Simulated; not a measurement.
**Monolayer TaSe2: what a tunnelling microscope would see**

Aim: relax monolayer TaSe2, then simulate its STM images at several biases.

Computed with an electronic-structure code (DFT PBE+D3(BJ), scalar-relativistic, plane waves, PAW, unless a step's input says otherwise).

### Step 1. Starting point

The structure is hexagonal, space group P-6m2 (No. 187). Conventional cell: a = 3.474 Å, b = 3.474 Å, c = 23.333 Å, α = 90.00°, β = 90.00°, γ = 120.00°. Se (site symmetry 3m) is surrounded by 3 Ta at 2.61 Å. Around Ta (site symmetry -6m2) lie 6 Se at 2.61 Å.

As a file:

```xyz
3
Lattice="3.4743 0.0000 0.0000 -1.7371 3.0088 0.0000 0.0000 0.0000 23.3326" Properties=species:S:1:pos:R:3 pbc="T T T"
Se    0.0000    2.0059   10.0000
Ta    1.7371    1.0029   11.6663
Se    0.0000    2.0059   13.3326
```

Free-standing sheet.

### Step 2. Relaxing the sheet and its cell in the plane

input.yaml reads:

```yaml
crystal:
  lattice:
    - [3.47427691, 0.0, 0.0]
    - [-1.73713845, 3.00881206, 0.0]
    - [0.0, 0.0, 23.33259]
  atoms:
    - { symbol: Se, position: [0.33333333, 0.66666666, 0.4285850821] }
    - { symbol: Ta, position: [0.66666667, 0.33333334, 0.5], spin: 1.0 }
    - { symbol: Se, position: [0.33333333, 0.66666666, 0.5714149179] }
basis:
  ecutwfc: 420
  fft_grid_basis: typed
kpoints:
  mp_grid: { grid: [12, 12, 1] }
hamiltonian:
  xc: pbe
  dispersion: d3bj
scf:
  occupations: { method: gaussian, width: 0.05 }
output:
  forces: true
  eigenvalues: true
  populations: true
  stress: true
efield:
  axis: 3
  dipole_correction: true
  ramp_width: 0.04
magnetization:
  spin_polarized: true
relax:
  adjacent_minimum: "off"
  f_tol: 0.02
  max_steps: 60
  cell: { fix: [c, alpha, beta], stress_tol: 0.05 }
```

Command:

```sh
$ dft run input.yaml --threads 1 --pin off --max-ram 2211MiB --backend cpu --events-out ev --progress --plain --runs-dir out
```

Output, shortened:

```text
Warning: RAYON_NUM_THREADS=1 ignored (pool sized by the plan → 1); use --threads N
[...]
Pseudopotentials: kind: paw
Pseudopotential: Se, paw, valence charge 16, recommended cutoff 420 eV (normal), Se.paw
Pseudopotential: Ta, paw, valence charge 13, recommended cutoff 420 eV (normal), Ta.paw
Functional definition: PBE
[...]
Crystal: 3 atoms, lattice volume = 243.906 Å³
Basis set: ecut = 420 eV, 4787 PW (Γ), exchange–correlation on 48×48×320 points (8 copies of the dense FFT grid, shifted against one another)
Bands: 28, of which v1, the nominal top of the filled ones, is band 23 counted from 1 (22 counted from 0)
Symmetry: 6 space group operations
k-points: 19 of 144 (time reversal used)
[...]
Starting moments: Σ|m| = 1 μB on 1 of 3 sites
[...]
SCF iter   1: F=—  HF=-20874.104456 eV  |F-HF|=—  |Δ(HF+E_count)|=         —  Δρ=1.13e-2 (↑1.13e-2 ↓9.54e-3)  dr2=1.19e0  dr2_m=3.05e-2  M=0.589 μB ∫|m|=0.706 μB  β_m=0.73  ethr=2.62e-3  p=0.000 e·Å  D=1.31e-13 V/Å  ΔV_dip=-0.00 eV  dr2_dipole=3.67e-10  V_vac-E_F(+/−)=6.23/6.23 eV  [...]
WARN: the starting moments were not kept: the SCF closed with an absolute magnetisation of 4.0e-5 μB, where they sum to 1 μB in size (1 site). That is at most 0.1 of that sum. Measured as dr2_m measures the in/out step, that magnetisation stands 2.2e-10 eV from none, at or under the [...]
Free energy (F): -20873.798373 eV
[...]
E sigma→0 (E₀):  -20873.797176 eV
Entropy (-TS):   -0.002394 eV (-0.798 meV/atom)
Fermi energy:    -0.823686 eV
Dipole field:    D = -0.000000 V/Å  (p = -0.000000 e·Å, saw-weighted, corrected)
Work function:   Φ+ = 5.3761 eV   Φ− = 5.3761 eV
Levels:          The Fermi level and band energies are counted from a zero that moves with the ramp; work functions are not
[...]
--- Forces (eV/Å), atoms counted from 1 ---
  atom   1  Se    -0.00000000    -0.00000000     0.00900523
  atom   2  Ta     0.00000000     0.00000000     0.00000005
  atom   3  Se    -0.00000000     0.00000000    -0.00900520
[...]
--- Stress (GPa, compression-positive) ---
       -0.000718       0.000000       0.000000
        0.000000      -0.000718      -0.000000
        0.000000      -0.000000      -0.022935
  P = ⅓ Tr σ = -0.0081 GPa (-0.081 kbar)
--- Band table (eV; the first three rows and the last of 38) ---
[...]
--- Relaxed structure (4 steps of the walk, 3 accepted, 1 SCFs on fresh bases) ---
  F+E_penalty+E_count = -20873.79837268 eV   max|allowed force component| = 9.005e-3 eV/Å   (the final SCF, on the basis selected at the relaxed cell)
  cell:  # Å, volume = 238.6683 Å³
    - [3.4367711238443763, -2.8555881725690526e-9, 0.0]
    - [-1.7183855594491764, 2.976331101669819, 0.0]
    - [0.0, 0.0, 23.33259]
  atoms:
    - { symbol: Se, position: [0.3333333333333335, 0.666666666666667, 0.42797318053075434] }
    - { symbol: Ta, position: [0.6666666666666666, 0.33333333333333337, 0.4999999998224729] }
    - { symbol: Se, position: [0.3333333333333335, 0.666666666666667, 0.5720268196467727] }
--- Löwdin populations: 3 sites ---
  site symbol       q [e]    m [muB]
     0     Se     16.1651    -0.0000
     1     Ta     12.4762    -0.0000
     2     Se     16.1651    -0.0000
  spilling = 0.004303 (of n_electrons = 45.000000)
```

Run time: 3.3 min. Hardware: 1 thread of Intel Xeon Platinum 8375C at 2.90GHz (Ice Lake), shared host; peak memory 0.63 GiB.

The steps of the relaxation:

| step | E - E(step 1) (eV/cell) | largest force component (eV/Å) |
| --- | --- | --- |
| 1 | 0.0000 | 0.0365 |
| 2 | 0.0047 | 0.3291 |
| 3 | -0.0095 | 0.1256 |
| 4 | -0.0106 | 0.0090 |
| 5 | -0.0104 | 0.0090 |

Step 1 is the start. Step 5 repeats the geometry before it on a plane-wave basis chosen anew for that cell, so its energy need not be comparable with the rows above. Step 2 was tried and not accepted.

|  | before | after | change |
| --- | --- | --- | --- |
| a (Å) | 3.474 | 3.437 | -1.1 % |
| b (Å) | 3.474 | 3.437 | -1.1 % |
| γ (°) | 120.00 | 120.00 | +0.0 % |
| thickness between outer atoms (Å) | 3.333 | 3.361 | +0.9 % |

The cell repeats along c, and a dipole correction in the vacuum removes the field between the copies.

Read from this run: work function 5.38 eV.

### Step 3. The cell for the images

Clean surface before relaxation. Layers, bottom to top:

| plane | atoms per cell | height over the lowest (Å) |
| --- | --- | --- |
| 1 | Se | 0.00 |
| 2 | Ta | 1.68 |
| 3 | Se | 3.36 |

### Step 4. Relaxing the atoms

input.yaml reads:

```yaml
crystal:
  lattice:
    - [3.4367711238, -2.9e-09, 0.0]
    - [-1.7183855594, 2.9763311017, 0.0]
    - [0.0, 0.0, 23.3611444995]
  atoms:
    - { symbol: Se, position: [0.3333333333, 0.6666666667, 0.4280612194] }
    - { symbol: Ta, position: [0.6666666667, 0.3333333333, 0.4999999997] }
    - { symbol: Se, position: [0.3333333333, 0.6666666667, 0.5719387806] }
basis:
  ecutwfc: 420
  fft_grid_basis: typed
kpoints:
  mp_grid: { grid: [9, 9, 1] }
hamiltonian:
  xc: pbe
  dispersion: d3bj
scf:
  occupations: { method: gaussian, width: 0.05 }
output:
  forces: true
  eigenvalues: true
efield:
  axis: 3
  dipole_correction: true
  ramp_width: 0.04
relax:
  adjacent_minimum: "off"
  f_tol: 0.04
  max_steps: 40
```

Command:

```sh
$ dft run input.yaml --threads 1 --pin off --max-ram 2211MiB --backend cpu --events-out ev --progress --plain --runs-dir out
```

Output, shortened:

```text
Warning: RAYON_NUM_THREADS=1 ignored (pool sized by the plan → 1); use --threads N
[...]
[... 4 set-up lines as earlier in the session ...]
[...]
Crystal: 3 atoms, lattice volume = 238.960 Å³
Basis set: ecut = 420 eV, 4663 PW (Γ), exchange–correlation on 48×48×320 points (8 copies of the dense FFT grid, shifted against one another)
Bands: 27, of which v1, the nominal top of the filled ones, is band 23 counted from 1 (22 counted from 0)
[... 1 set-up line as earlier in the session ...]
k-points: 12 of 81 (time reversal used)
[...]
E sigma→0 (E₀):  -20873.790952 eV
Entropy (-TS):   -0.004620 eV (-1.540 meV/atom)
Fermi energy:    -0.794833 eV
Dipole field:    D = -0.000001 V/Å  (p = -0.000002 e·Å, saw-weighted, corrected)
Work function:   Φ+ = 5.3404 eV   Φ− = 5.3404 eV
Levels:          The Fermi level and band energies are counted from a zero that moves with the ramp; work functions are not
[...]
--- Forces (eV/Å), atoms counted from 1 ---
  atom   1  Se    -0.00000000     0.00000000     0.03668926
  atom   2  Ta    -0.00000000     0.00000000    -0.00000040
  atom   3  Se    -0.00000000    -0.00000000    -0.03668774
[...]
--- Band table (eV; the first three rows and the last of 12) ---
[...]
--- Relaxed structure (2 steps of the walk, 2 accepted, 0 SCFs on fresh bases) ---
  F+E_penalty+E_count = -20873.79326169 eV   max|allowed force component| = 3.669e-2 eV/Å
  atoms:
    - { symbol: Se, position: [0.33333333333333337, 0.6666666666666667, 0.4280612194000001] }
    - { symbol: Ta, position: [0.6666666666666665, 0.3333333333333333, 0.49999999970000003] }
    - { symbol: Se, position: [0.33333333333333337, 0.6666666666666667, 0.5719387806000001] }
```

Run time: 16 s. Hardware: 1 thread of Intel Xeon Platinum 8375C at 2.90GHz (Ice Lake), shared host; peak memory 0.48 GiB.

Step by step:

```csv
step,E - E(step 1) (eV/cell),largest force component (eV/Å)
1,0.0000,0.0366
2,0.0000,0.0367
```

Step 1 is the start.

From the log: work function 5.34 eV.

(Part 1 of 2 ends here.)
